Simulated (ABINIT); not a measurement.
# TaN (Fm-3m) in ABINIT: a series of runs

The runs below take TaN through single point, with BLYP, PBE.

Program: ABINIT 10.8.3 (patched build). These are calculated values, not measurements. Logs are shortened: lines on timing, memory, paths and dates and some standing lists are left out, and cuts for length are marked. The log counts tension as positive stress, the text compression.

**1. Starting point**

It takes space group Fm-3m (No. 225, cubic). Conventional cell: a = 4.423 Å, b = 4.423 Å, c = 4.423 Å, α = 90.00°, β = 90.00°, γ = 90.00°. Ta (site symmetry m-3m) is surrounded by 6 N at 2.21 Å. N (site symmetry m-3m) has 6 Ta at 2.21 Å as nearest neighbours.

The cell comes from a database or a generator and needn't be the stable form of this composition.

**2. Single point, BLYP**

run.abi

```
# Pseudopotentials
pp_dirpath "./"
pseudos "Ta.upf, N.upf"

# Structure
acell 3*1.0
rprim
     0.0000000000     4.1787948431     4.1787948431
     4.1787948431     0.0000000000     4.1787948431
     4.1787948431     4.1787948431     0.0000000000
ntypat 2
znucl 73 7
natom 2
typat 1 2
xred
     0.5000000000     0.5000000000     0.5000000000
     0.0000000000     0.0000000000     0.0000000000

# Plane-wave basis
ecut 42.0

# k points
kptopt 1
ngkpt 8 8 8
nshiftk 1
shiftk 0.0 0.0 0.0

# Exchange and correlation
ixc -106131

# Bands and occupations
nband 13
occopt 3
tsmear 0.00183747

# SCF cycle
nstep 100
tolvrs 1.0e-10

# Output
iomode 3
prtwf 0
prtden 0
prteig 0
prtebands 0
enunit 1
```

Potentials or basis: PseudoDojo NC SR PBE v0.4.1 standard.

Launch:

```sh
> mpirun --bind-to none -np 4 abinit run.abi > log 2>&1
```

run.abo:

```text
.Version 10.8.3 of ABINIT
 Symmetries : space group Fm -3 m (#225); Bravais cF (face-center cubic)
================================================================================
 Values of the parameters that define the memory need of the present run
     intxc =       0    ionmov =       0      iscf =       7    lmnmax =       8
     lnmax =       8     mgfft =      36  mpssoang =       4    mqgrid =    3001
     natom =       2  nloc_mem =       1    nspden =       1   nspinor =       1
    nsppol =       1      nsym =      48    n1xccc =    2501    ntypat =       2
    occopt =       3   xclevel =       2
       mpw =        1924          nfft =       46656          nkpt =          29
================================================================================
================================================================================

--------------------------------------------------------------------------------
------------- Echo of variables that govern the present computation ------------
--------------------------------------------------------------------------------
 -outvars: echo values of preprocessed input variables --------
            acell      1.0000000000E+00  1.0000000000E+00  1.0000000000E+00 Bohr
              amu      1.80947900E+02  1.40067400E+01
             ecut      4.20000000E+01 Hartree
           enunit           1
              ixc     -106131
         kptrlatt        8    0    0      0    8    0      0    0    8
          kptrlen      4.72776667E+01
            natom           2
            nband          13
            ngfft          36      36      36
             nkpt          29
            nstep         100
             nsym          48
           ntypat           2
           occopt           3
           prtden           0
        prtebands           0
           prteig           0
            prtwf           0
            rprim      0.0000000000E+00  4.1787948431E+00  4.1787948431E+00
                       4.1787948431E+00  0.0000000000E+00  4.1787948431E+00
                       4.1787948431E+00  4.1787948431E+00  0.0000000000E+00
          spgroup         225
           tolvrs      1.00000000E-10
           tsmear      1.83747000E-03 Hartree
            typat      1  2
           xangst      2.2113229985E+00  2.2113229985E+00  2.2113229985E+00
                       0.0000000000E+00  0.0000000000E+00  0.0000000000E+00
            xcart      4.1787948431E+00  4.1787948431E+00  4.1787948431E+00
                       0.0000000000E+00  0.0000000000E+00  0.0000000000E+00
             xred      5.0000000000E-01  5.0000000000E-01  5.0000000000E-01
                       0.0000000000E+00  0.0000000000E+00  0.0000000000E+00
            znucl       73.00000    7.00000

================================================================================

 chkinp: Checking input parameters for consistency.

================================================================================
== DATASET  1 ==================================================================

--- !DatasetInfo
iteration_state: {dtset: 1, }
dimensions: {natom: 2, nkpt: 29, mband: 13, nsppol: 1, nspinor: 1, nspden: 1, mpw: 1924, }
cutoff_energies: {ecut:  42.0, pawecutdg:  -1.0, }
electrons: {nelect:   1.80000000E+01, charge:   0.00000000E+00, occopt:   3.00000000E+00, tsmear:   1.83747000E-03, }
meta: {optdriver: 0, ionmov: 0, optcell: 0, iscf: 7, paral_kgb: 0, }
...

 Real(R)+Recip(G) space primitive vectors, cartesian coordinates (Bohr,Bohr^-1):
 R(1)=  0.0000000  4.1787948  4.1787948  G(1)= -0.1196517  0.1196517  0.1196517
 R(2)=  4.1787948  0.0000000  4.1787948  G(2)=  0.1196517 -0.1196517  0.1196517
 R(3)=  4.1787948  4.1787948  0.0000000  G(3)=  0.1196517  0.1196517 -0.1196517
 Unit cell volume ucvol=  1.4594296E+02 bohr^3
 Angles (23,13,12)=  6.00000000E+01  6.00000000E+01  6.00000000E+01 degrees

 getcut: wavevector=  0.0000  0.0000  0.0000  ngfft=  36  36  36
         ecut(hartree)=     42.000   => boxcut(ratio)=   2.08808

--- Pseudopotential description ------------------------------------------------
- pspini: atom type   1  psp file is ./Ta.upf
12 -101130 3 -1 1450                          pspcod,pspxc,lmax,lloc,mmax
     nproj     2     2     2     2

- pspini: atom type   2  psp file is ./N.upf
12 -101130 1 -1 1058                          pspcod,pspxc,lmax,lloc,mmax
     nproj     2     2     0     0

   4.84126662E+02                                ecore*ucvol(ha*bohr**3)
--------------------------------------------------------------------------------

================================================================================

--- !BeginCycle
iteration_state: {dtset: 1, }
solver: {iscf: 7, nstep: 100, nline: 4, wfoptalg: 0, }
tolerances: {tolvrs: 1.00E-10, }
...

     iter   Etot(hartree)      deltaE(h)  residm     vres2
 ETOT  1  -75.154495894539    -7.515E+01 1.151E-01 9.180E+02
 ETOT  2  -74.971044303043     1.835E-01 8.075E-02 1.933E+03
 ETOT  3  -75.355020118784    -3.840E-01 7.729E-03 1.177E+01
 ETOT  4  -75.357717811760    -2.698E-03 4.253E-03 9.782E-02
 ETOT  5  -75.357692359841     2.545E-05 1.116E-04 2.280E-01
 ETOT  6  -75.357738560516    -4.620E-05 1.936E-04 4.734E-03
 ETOT  7  -75.357739565016    -1.005E-06 2.388E-05 1.309E-05
 ETOT  8  -75.357739567822    -2.806E-09 2.487E-05 6.548E-07
 ETOT  9  -75.357739567881    -5.940E-11 2.266E-05 1.027E-07
 ETOT 10  -75.357739567905    -2.413E-11 2.647E-05 4.550E-10
 ETOT 11  -75.357739567905     2.416E-13 2.609E-05 7.106E-13

 At SCF step   11       vres2   =  7.11E-13 < tolvrs=  1.00E-10 =>converged.

 Cartesian components of stress tensor (hartree/bohr^3)
  sigma(1 1)= -3.52812414E-04  sigma(3 2)=  0.00000000E+00
  sigma(2 2)= -3.52812414E-04  sigma(3 1)=  0.00000000E+00
  sigma(3 3)= -3.52812414E-04  sigma(2 1)=  0.00000000E+00

--- !ResultsGS
iteration_state: {dtset: 1, }
comment   : Summary of ground state results
lattice_vectors:
- [  0.0000000,   4.1787948,   4.1787948, ]
- [  4.1787948,   0.0000000,   4.1787948, ]
- [  4.1787948,   4.1787948,   0.0000000, ]
lattice_lengths: [   5.90971,    5.90971,    5.90971, ]
lattice_angles: [ 60.000,  60.000,  60.000, ] # degrees, (23, 13, 12)
lattice_volume:   1.4594296E+02
convergence: {deltae:  2.416E-13, res2:  7.106E-13, residm:  2.609E-05, diffor: null, }
etotal    :  -7.53577396E+01
entropy   :   0.00000000E+00
fermie    :   6.14000910E-01
cartesian_stress_tensor: # hartree/bohr^3
- [ -3.52812414E-04,   0.00000000E+00,   0.00000000E+00, ]
- [  0.00000000E+00,  -3.52812414E-04,   0.00000000E+00, ]
- [  0.00000000E+00,   0.00000000E+00,  -3.52812414E-04, ]
pressure_GPa:   1.0380E+01
xred      :
- [  5.0000E-01,   5.0000E-01,   5.0000E-01, Ta]
- [  0.0000E+00,   0.0000E+00,   0.0000E+00,  N]
cartesian_forces: # hartree/bohr
- [ -0.00000000E+00,  -0.00000000E+00,  -0.00000000E+00, ]
- [ -0.00000000E+00,  -0.00000000E+00,  -0.00000000E+00, ]
force_length_stats: {min:   0.00000000E+00, max:   0.00000000E+00, mean:   0.00000000E+00, }
...

 Integrated electronic density in atomic spheres:
 ------------------------------------------------
 Atom  Sphere_radius  Integrated_density
    1        2.00000          9.29953450
    2        2.00000          5.37332943
================================================================================

 ----iterations are completed or convergence reached----

 Mean square residual over all n,k,spin=   98.484E-09; max=  26.087E-06
 reduced coordinates (array xred) for    2 atoms
       0.500000000000      0.500000000000      0.500000000000
       0.000000000000      0.000000000000      0.000000000000
 rms dE/dt=  0.0000E+00; max dE/dt=  0.0000E+00; dE/dt below (all hartree)
    1       0.000000000000      0.000000000000      0.000000000000
    2       0.000000000000      0.000000000000      0.000000000000

 cartesian coordinates (angstrom) at end:
    1      2.21132299850731     2.21132299850731     2.21132299850731
    2      0.00000000000000     0.00000000000000     0.00000000000000

 cartesian forces (hartree/bohr) at end:
    1     -0.00000000000000    -0.00000000000000    -0.00000000000000
    2     -0.00000000000000    -0.00000000000000    -0.00000000000000
 frms,max,avg= 0.0000000E+00 0.0000000E+00   0.000E+00  0.000E+00  0.000E+00 h/b

 cartesian forces (eV/Angstrom) at end:
    1     -0.00000000000000    -0.00000000000000    -0.00000000000000
    2     -0.00000000000000    -0.00000000000000    -0.00000000000000
 frms,max,avg= 0.0000000E+00 0.0000000E+00   0.000E+00  0.000E+00  0.000E+00 e/A
 length scales=  1.000000000000  1.000000000000  1.000000000000 bohr
              =  0.529177210544  0.529177210544  0.529177210544 angstroms
 Fermi (or HOMO) energy (eV) =  16.70782   Average Vxc (eV)= -13.11165
 Eigenvalues (   eV  ) for nkpt=  29  k points:
 kpt#   1, nband= 13, wtk=  0.00195, kpt=  0.0000  0.0000  0.0000 (reduced coord)
 -52.99412  -19.20871  -19.20871  -19.20871   -1.98418   12.83466   12.83466   12.83466
  14.62018   14.62018   14.62018   16.73628   16.73628
 prteigrs : prtvol=0 or 1, do not print more k-points.

--- !EnergyTerms
iteration_state     : {dtset: 1, }
comment             : Components of total free energy in Hartree
kinetic             :  2.44267197627651E+01
hartree             :  7.71382772951363E+00
xc                  : -1.77603921489391E+01
Ewald energy        : -6.16881514960491E+01
psp_core            :  3.31723206498927E+00
local_psp           : -3.50034120171234E+01
non_local_psp       :  3.63668943849911E+00
internal            : -7.53574866663445E+01
'-kT*entropy'       : -2.52901560643218E-04
total_energy        : -7.53577395679052E+01
total_energy_eV     : -2.05058855800631E+03
band_energy         : -4.95945628719489E+00
...

 Cartesian components of stress tensor (hartree/bohr^3)
  sigma(1 1)= -3.52812414E-04  sigma(3 2)=  0.00000000E+00
  sigma(2 2)= -3.52812414E-04  sigma(3 1)=  0.00000000E+00
  sigma(3 3)= -3.52812414E-04  sigma(2 1)=  0.00000000E+00

-Cartesian components of stress tensor (GPa)         [Pressure=  1.0380E+01 GPa]
- sigma(1 1)= -1.03800996E+01  sigma(3 2)=  0.00000000E+00
- sigma(2 2)= -1.03800996E+01  sigma(3 1)=  0.00000000E+00
- sigma(3 3)= -1.03800996E+01  sigma(2 1)=  0.00000000E+00

== END DATASET(S) ==============================================================
================================================================================

 -outvars: echo values of variables after computation  --------
            acell      1.0000000000E+00  1.0000000000E+00  1.0000000000E+00 Bohr
           etotal     -7.5357739568E+01
            fcart     -0.0000000000E+00 -0.0000000000E+00 -0.0000000000E+00
                      -0.0000000000E+00 -0.0000000000E+00 -0.0000000000E+00
            rprim      0.0000000000E+00  4.1787948431E+00  4.1787948431E+00
                       4.1787948431E+00  0.0000000000E+00  4.1787948431E+00
                       4.1787948431E+00  4.1787948431E+00  0.0000000000E+00
           strten     -3.5281241352E-04 -3.5281241352E-04 -3.5281241352E-04
                       0.0000000000E+00  0.0000000000E+00  0.0000000000E+00
           xangst      2.2113229985E+00  2.2113229985E+00  2.2113229985E+00
                       0.0000000000E+00  0.0000000000E+00  0.0000000000E+00
             xred      5.0000000000E-01  5.0000000000E-01  5.0000000000E-01
                       0.0000000000E+00  0.0000000000E+00  0.0000000000E+00
 Calculation completed.
```

It took 7.9 s on 4 MPI ranks of Arm Neoverse V2, shared host; peak memory 0.24 GiB.

What came out:

| Quantity | Value |
| --- | --- |
| Free energy | -2050.5886 eV |
| Pressure | 10.4 GPa |
| Band gap on the k mesh | none (metal or under the smearing width) |
| Valence electrons inside the program's atomic spheres | Ta 9.30; N 5.37 |

Caveat: the potentials were made for another functional, which shifts forces and pressure.

**3. Single point, PBE**

run.abi

```
pp_dirpath "./"
pseudos "Ta.upf, N.upf"

acell 3*1.0 Angstrom
rprim
     0.0000000000     2.2113230000     2.2113230000
     2.2113230000     0.0000000000     2.2113230000
     2.2113230000     2.2113230000     0.0000000000
ntypat 2
znucl 73 7
natom 2
typat 1 2
xred
     0.5000000000     0.5000000000     0.5000000000
     0.0000000000     0.0000000000     0.0000000000

ecut 35.0

kptopt 1
ngkpt 8 8 8
nshiftk 1
shiftk 0.0 0.0 0.0

ixc 11

nband 13
occopt 3
tsmear 0.00183747

nstep 100
tolvrs 1.0e-10

iomode 3
prtwf 0
prtden 0
prteig 0
prtebands 0
enunit 1
```

Potentials or basis: PseudoDojo NC SR PBE v0.4.1 standard.

Launch:

```sh
> mpirun --bind-to none -np 4 abinit run.abi > log 2>&1
```

Wall time 4 s (4 MPI ranks of AMD EPYC 9R45 (Zen 5), shared host); peak memory 0.24 GiB.

It converged, with:

| Quantity | Value |
| --- | --- |
| Free energy | -2055.5130 eV |
| Pressure | -1.9 GPa |
| Band gap on the k mesh | none (metal or under the smearing width) |
| Valence electrons inside the program's atomic spheres | Ta 9.29; N 5.36 |

Levels at points of the mesh, in eV from the Fermi level:
```csv
k point,band 7,band 8,band 9,band 10,band 11,band 12
"(0.00, 0.00, 0.00)",-3.87,-3.87,-2.10,-2.10,-2.10,0.04
"(0.50, 0.00, 0.00)",-7.52,-7.52,1.80,1.80,1.88,3.68
"(0.50, 0.50, 0.00)",-5.39,-4.68,-4.68,2.04,3.41,3.41
```

The run has no spin-orbit coupling, so splittings on Ta are missing.
